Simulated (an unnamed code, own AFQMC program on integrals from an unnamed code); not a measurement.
**ScNH₂F₂ (singlet): AFQMC on the coupled-cluster ladder, def2-TZVP**

Aim: compute ScNH₂F₂ (singlet) with auxiliary-field quantum Monte Carlo on the same integrals as coupled cluster, and set the energies side by side.

The runs use the unnamed code, Gaussian basis, and an in-house AFQMC program on its integrals; all values are calculated; def2-TZVP, frozen cores.

The runs, in order: PBE (unrestricted); CCSD(T) on RHF; CCSD(T) on RHF; r2SCAN (unrestricted); PBE0 (unrestricted); CCSD(T) on RHF; B3LYP (unrestricted); wB97M-V (unrestricted); B2PLYP (unrestricted); Phaseless AFQMC, CISD trial on RHF; UHF.

### Step 1. The system

The geometry is a PBE0/def2-SVP stationary point (not a proven minimum).

6 atoms, charge 0, spin multiplicity 1.

Atoms are counted from 1 here; the program's logs count them from 0.

Bond lengths: N1–Sc2 1.957 Å, N1–H5 1.019 Å, N1–H6 1.019 Å, Sc2–F3 1.833 Å, Sc2–F4 1.833 Å. Angles: Sc2–N1–H5 126.3°, Sc2–N1–H6 126.4°, H5–N1–H6 107.2°, N1–Sc2–F3 118.5°, N1–Sc2–F4 118.5°, F3–Sc2–F4 123.0°.

### Step 2. PBE (unrestricted)

Contents of in.yaml:

```yaml
crystal:
  periodic: [false, false, false]
  atoms:
    - {symbol: N, position_ang: [-0.346976, 0.996602, 0.031395]}
    - {symbol: Sc, position_ang: [0.300272, -0.848610, -0.039928]}
    - {symbol: F, position_ang: [1.732328, -1.312717, 1.005641]}
    - {symbol: F, position_ang: [-0.549790, -2.032188, -1.151492]}
    - {symbol: H, position_ang: [0.034258, 1.748409, 0.603409]}
    - {symbol: H, position_ang: [-1.128091, 1.384403, -0.495225]}
basis:
  gaussian: {orbitals: def2-TZVP}
magnetization: {spin_polarized: true, initial_magnetization: 0}
hamiltonian: {xc: {name: PBE}}
output: {orbitals: {seedname: orbitals}}
```

Run with:

```bash
$ dft run in.yaml --threads 1 --pin off --events-out ev --progress --plain --max-ram 5632MiB --backend cpu
```

Log:

```text
Functional definition: PBE
  name "PBE"
  cite "Perdew, Burke & Ernzerhof, Phys. Rev. Lett. 77, 3865 (1996) doi:10.1103/PhysRevLett.77.3865"
  parent pbe
  parameter kappa = 0.804
  parameter beta = 0.06672455060314922
  exchange = pbe_x(kappa = kappa, mu = beta*pi^2/3)
  correlation = pbe_c(beta = beta)
1003 factors; their error is unknown
mean field evaluation 1: about -27636.8372 eV, gradient 6.7e1 eV
mean field evaluation 2: about -27440.4361 eV, gradient 2.2e2 eV
mean field evaluation 4: about -27650.9198 eV, gradient 2.0e1 eV
mean field evaluation 8: about -27652.4195 eV, gradient 6.1e-2 eV
mean field evaluation 16: about -27652.3804 eV, gradient 4.9e-5 eV
mean field -27652.38040496 eV, -1016.2062364258 hartree, gradient 4.9e-5 eV, S^2 0.000000; 0 other end points of the search recorded, 0 dependent functions left out
reference -27652.38047552 eV, -1016.2062390188 hartree; 24, 24 occupied and 126, 126 virtual orbitals, 1003 factors
Total energy: -27652.38047552 eV, -1016.2062390188 hartree
```

It took 4 s on 1 thread of AMD EPYC 7R13 (Zen 3), shared host; peak memory 0.72 GiB.

From the report: ⟨S²⟩ of the determinant 0.000 (pure singlet: 0.00).

### Step 3. CCSD(T) on RHF

Changes to in.yaml since step 2:

```diff
@@ -11,4 +11,3 @@
   gaussian: {orbitals: def2-TZVP}
-magnetization: {spin_polarized: true, initial_magnetization: 0}
-hamiltonian: {xc: {name: PBE}}
-output: {orbitals: {seedname: orbitals}}
+magnetization: {spin_polarized: false}
+correlation: {method: ccsd_t, electrons: outside_noble_gas, hamiltonian_folder: ham}
```

Run with:

```bash
$ dft run in.yaml --threads 1 --pin off --events-out ev --progress --plain --max-ram 16896MiB --backend cuda --devices 0, --max-vram 18GiB
```

Log:

```text
Functional definition: HF
  name "HF"
  cite "Fock, Z. Phys. 61, 126 (1930) doi:10.1007/BF01340294"
  parent pbe
  exchange = exact_x
  correlation = 0
1150 factors; integrals over basis functions are off by at most 9.9e-4 eV
mean field evaluation 1: about -27601.6411 eV, gradient 6.2e1 eV
mean field evaluation 2: about -27601.6682 eV, gradient 6.2e1 eV
mean field evaluation 4: about -27608.2537 eV, gradient 2.5e0 eV
mean field evaluation 8: about -27608.3044 eV, gradient 4.0e-1 eV
mean field evaluation 16: about -27605.0096 eV, gradient 4.7e1 eV
mean field -27608.30507630 eV, -1014.5864979728 hartree, gradient 7.2e-6 eV, S^2 0.000000; 0 other end points of the search recorded, 0 dependent functions left out
12 core orbitals not correlated: weight in the atoms' cores, before any rotation towards them, 0.824 or more for the frozen orbitals, at most 0.170 for the correlated occupied ones
reference -27608.30507630 eV, -1014.5864979728 hartree; 12, 12 occupied and 126, 126 virtual orbitals, 1150 factors
second order -21.75166042 eV of doubles, -0.00000000 eV of singles
cycle   1  -21.20626106 eV  change    5.5e-1 eV  update   1.2e-1
cycle   2  -21.67366150 eV  change   -4.7e-1 eV  update   4.5e-2
cycle   3  -21.80454304 eV  change   -1.3e-1 eV  update   1.9e-2
cycle   4  -21.79587654 eV  change    8.7e-3 eV  update   5.1e-3
cycle   5  -21.78991343 eV  change    6.0e-3 eV  update   1.7e-3
cycle   6  -21.79084373 eV  change   -9.3e-4 eV  update   7.1e-4
cycle   7  -21.79087090 eV  change   -2.7e-5 eV  update   2.3e-4
cycle   8  -21.79073812 eV  change    1.3e-4 eV  update   8.7e-5
cycle   9  -21.79076898 eV  change   -3.1e-5 eV  update   3.0e-5
cycle  10  -21.79078772 eV  change   -1.9e-5 eV  update   1.0e-5
perturbative correction -0.72490927 eV, -0.0266399245 hartree
Total energy: -27630.82077329 eV, -1015.4139345755 hartree
```

Run time: 4.7 s. Hardware: 1 × NVIDIA H100 80GB HBM3 with 1 thread of AMD EPYC 7R13 (Zen 3), shared host; peak host memory 0.84 GiB.

From the report: correlation -22.5157 eV; T1 0.015; largest double amplitude 0.04.

This run also writes the integrals to the folder ham.

### Step 4. CCSD(T) on RHF

Changes to in.yaml since step 3:

```diff
@@ -10,4 +10,4 @@
 basis:
-  gaussian: {orbitals: def2-TZVP}
+  gaussian: {orbitals: def2-TZVPP}
 magnetization: {spin_polarized: false}
-correlation: {method: ccsd_t, electrons: outside_noble_gas, hamiltonian_folder: ham}
+correlation: {method: ccsd_t, electrons: outside_noble_gas}
```

Launched as before.

Log:

```text
Functional definition: HF
  name "HF"
  cite "Fock, Z. Phys. 61, 126 (1930) doi:10.1007/BF01340294"
  parent pbe
  exchange = exact_x
  correlation = 0
1195 factors; integrals over basis functions are off by at most 1.1e-3 eV
mean field evaluation 1: about -27601.6698 eV, gradient 6.2e1 eV
mean field evaluation 2: about -27601.7336 eV, gradient 6.2e1 eV
mean field evaluation 4: about -27608.3904 eV, gradient 2.5e0 eV
mean field evaluation 8: about -27608.4560 eV, gradient 4.0e-1 eV
mean field evaluation 16: about -27608.4567 eV, gradient 1.6e-6 eV
mean field -27608.45665558 eV, -1014.5920684084 hartree, gradient 1.6e-6 eV, S^2 0.000000; 0 other end points of the search recorded, 0 dependent functions left out
12 core orbitals not correlated: weight in the atoms' cores, before any rotation towards them, 0.822 or more for the frozen orbitals, at most 0.173 for the correlated occupied ones
reference -27608.45665558 eV, -1014.5920684084 hartree; 12, 12 occupied and 161, 161 virtual orbitals, 1195 factors
second order -22.04946240 eV of doubles, -0.00000000 eV of singles
cycle   1  -21.46343239 eV  change    5.9e-1 eV  update   1.2e-1
cycle   2  -21.94344132 eV  change   -4.8e-1 eV  update   4.6e-2
cycle   3  -22.07591300 eV  change   -1.3e-1 eV  update   2.0e-2
cycle   4  -22.06683808 eV  change    9.1e-3 eV  update   5.3e-3
cycle   5  -22.05998706 eV  change    6.9e-3 eV  update   1.8e-3
cycle   6  -22.06100000 eV  change   -1.0e-3 eV  update   7.1e-4
cycle   7  -22.06107585 eV  change   -7.6e-5 eV  update   2.3e-4
cycle   8  -22.06093728 eV  change    1.4e-4 eV  update   9.2e-5
cycle   9  -22.06096364 eV  change   -2.6e-5 eV  update   3.2e-5
cycle  10  -22.06098948 eV  change   -2.6e-5 eV  update   1.1e-5
perturbative correction -0.76377722 eV, -0.0280682950 hartree
Total energy: -27631.28142227 eV, -1015.4308631133 hartree
```

Run time: 3.6 s. Hardware: 1 × NVIDIA H100 80GB HBM3 with 1 thread of AMD EPYC 7R13 (Zen 3), shared host; peak host memory 0.85 GiB.

From the report: correlation -22.8248 eV; T1 0.016; largest double amplitude 0.03.

### Step 5. r2SCAN (unrestricted)

Changes to in.yaml since step 4:

```diff
@@ -10,4 +10,4 @@
 basis:
-  gaussian: {orbitals: def2-TZVPP}
-magnetization: {spin_polarized: false}
-correlation: {method: ccsd_t, electrons: outside_noble_gas}
+  gaussian: {orbitals: def2-TZVP}
+magnetization: {spin_polarized: true, initial_magnetization: 0}
+hamiltonian: {xc: {name: r2SCAN}}
```

Run with:

```bash
$ dft run in.yaml --threads 1 --pin off --events-out ev --progress --plain --max-ram 5632MiB --backend cpu
```

Log:

```text
Functional definition: r2SCAN
  name "r2SCAN"
  cite "Furness, Kaplan, Ning, Perdew & Sun, J. Phys. Chem. Lett. 11, 8208 (2020) doi:10.1021/acs.jpclett.0c02405"
  cite "Furness, Kaplan, Ning, Perdew & Sun, J. Phys. Chem. Lett. 11, 9248 (2020) doi:10.1021/acs.jpclett.0c03077"
  parent r2scan
  parameter k0 = 0.174
  parameter k1 = 0.065
  parameter a1 = 4.9479
  exchange = r2scan_x(k0 = k0, k1 = k1, a1 = a1)
  correlation = r2scan_c
1003 factors; their error is unknown
mean field evaluation 1: about -27647.3368 eV, gradient 6.4e1 eV
mean field evaluation 2: about -27479.1908 eV, gradient 2.2e2 eV
mean field evaluation 4: about -27660.7618 eV, gradient 1.3e1 eV
mean field evaluation 8: about -27661.3733 eV, gradient 5.2e-2 eV
mean field evaluation 16: about -27661.3374 eV, gradient 2.8e-5 eV
mean field -27661.33743351 eV, -1016.5354011534 hartree, gradient 2.8e-5 eV, S^2 0.000000; 0 other end points of the search recorded, 0 dependent functions left out
reference -27661.33746681 eV, -1016.5354023774 hartree; 24, 24 occupied and 126, 126 virtual orbitals, 1003 factors
Total energy: -27661.33746681 eV, -1016.5354023774 hartree
```

Wall time 7.5 s (1 thread of AMD EPYC 7R13 (Zen 3), shared host); peak memory 0.72 GiB.

From the report: ⟨S²⟩ of the determinant 0.000 (pure singlet: 0.00).

### Step 6. PBE0 (unrestricted)

Changes to in.yaml since step 5:

```diff
@@ -12,2 +12,3 @@
 magnetization: {spin_polarized: true, initial_magnetization: 0}
-hamiltonian: {xc: {name: r2SCAN}}
+hamiltonian: {xc: {name: PBE0}}
+output: {orbitals: {seedname: orbitals}}
```

Launched as before.

Log:

```text
Functional definition: PBE0
  name "PBE0"
  cite "Adamo & Barone, J. Chem. Phys. 110, 6158 (1999) doi:10.1063/1.478522"
  cite "Perdew, Burke & Ernzerhof, Phys. Rev. Lett. 77, 3865 (1996) doi:10.1103/PhysRevLett.77.3865"
  parent pbe
  parameter a = 0.25
  parameter kappa = 0.804
  parameter beta = 0.06672455060314922
  exchange = (1 - a)*pbe_x(kappa = kappa, mu = beta*pi^2/3) + a*exact_x
  correlation = pbe_c(beta = beta)
1108 factors; their error is unknown
mean field evaluation 1: about -27640.5057 eV, gradient 6.0e1 eV
mean field evaluation 2: about -27575.4594 eV, gradient 1.5e2 eV
mean field evaluation 4: about -27652.8063 eV, gradient 5.5e0 eV
mean field evaluation 8: about -27653.0327 eV, gradient 1.8e-1 eV
mean field evaluation 16: about -27653.0328 eV, gradient 2.8e-5 eV
mean field -27653.03280837 eV, -1016.2302118088 hartree, gradient 2.8e-5 eV, S^2 0.000000; 0 other end points of the search recorded, 0 dependent functions left out
reference -27653.03286199 eV, -1016.2302137792 hartree; 24, 24 occupied and 126, 126 virtual orbitals, 1108 factors
Total energy: -27653.03286199 eV, -1016.2302137792 hartree
```

Run time: 5.5 s. Hardware: 1 thread of AMD EPYC 7R13 (Zen 3), shared host; peak memory 0.72 GiB.

From the report: ⟨S²⟩ of the determinant 0.000 (pure singlet: 0.00).

### Step 7. CCSD(T) on RHF

Changes to in.yaml since step 6:

```diff
@@ -10,5 +10,4 @@
 basis:
-  gaussian: {orbitals: def2-TZVP}
-magnetization: {spin_polarized: true, initial_magnetization: 0}
-hamiltonian: {xc: {name: PBE0}}
-output: {orbitals: {seedname: orbitals}}
+  gaussian: {orbitals: "def2-QZVPP.json"}
+magnetization: {spin_polarized: false}
+correlation: {method: ccsd_t, electrons: outside_noble_gas}
```

Run with:

```bash
$ dft run in.yaml --threads 1 --pin off --events-out ev --progress --plain --max-ram 16896MiB --backend cuda --devices 0, --max-vram 18GiB
```

Log:

```text
Functional definition: HF
  name "HF"
  cite "Fock, Z. Phys. 61, 126 (1930) doi:10.1007/BF01340294"
  parent pbe
  exchange = exact_x
  correlation = 0
2047 factors; integrals over basis functions are off by at most 6.9e-4 eV
mean field evaluation 1: about -27602.2386 eV, gradient 6.3e1 eV
mean field evaluation 2: about -27602.2779 eV, gradient 6.3e1 eV
mean field evaluation 4: about -27609.1099 eV, gradient 2.5e0 eV
mean field evaluation 8: about -27609.1544 eV, gradient 4.4e-1 eV
mean field evaluation 16: about -27602.2393 eV, gradient 6.3e1 eV
mean field -27609.15505308 eV, -1014.6177340431 hartree, gradient 2.2e-6 eV, S^2 0.000000; 0 other end points of the search recorded, 0 dependent functions left out
12 core orbitals not correlated: weight in the atoms' cores, before any rotation towards them, 0.820 or more for the frozen orbitals, at most 0.174 for the correlated occupied ones
reference -27609.15505308 eV, -1014.6177340431 hartree; 12, 12 occupied and 300, 300 virtual orbitals, 2047 factors
second order -23.88690120 eV of doubles, -0.00000000 eV of singles
cycle   1  -23.09914031 eV  change    7.9e-1 eV  update   1.2e-1
cycle   2  -23.59239604 eV  change   -4.9e-1 eV  update   4.6e-2
cycle   3  -23.72540086 eV  change   -1.3e-1 eV  update   1.8e-2
cycle   4  -23.71477196 eV  change    1.1e-2 eV  update   5.1e-3
cycle   5  -23.70804328 eV  change    6.7e-3 eV  update   1.7e-3
cycle   6  -23.70915544 eV  change   -1.1e-3 eV  update   6.9e-4
cycle   7  -23.70928321 eV  change   -1.3e-4 eV  update   2.2e-4
cycle   8  -23.70912837 eV  change    1.5e-4 eV  update   8.9e-5
cycle   9  -23.70915084 eV  change   -2.2e-5 eV  update   3.1e-5
cycle  10  -23.70918100 eV  change   -3.0e-5 eV  update   1.1e-5
cycle  11  -23.70916178 eV  change    1.9e-5 eV  update   5.0e-6
perturbative correction -0.88179100 eV, -0.0324052215 hartree
Total energy: -27633.74600586 eV, -1015.5214348895 hartree
```

It took 11 s on 1 × NVIDIA H100 80GB HBM3 with 1 thread of AMD EPYC 7R13 (Zen 3), shared host; peak host memory 0.89 GiB.

From the report: correlation -24.5910 eV; T1 0.015; largest double amplitude 0.03.

[end of part 1 of 2]
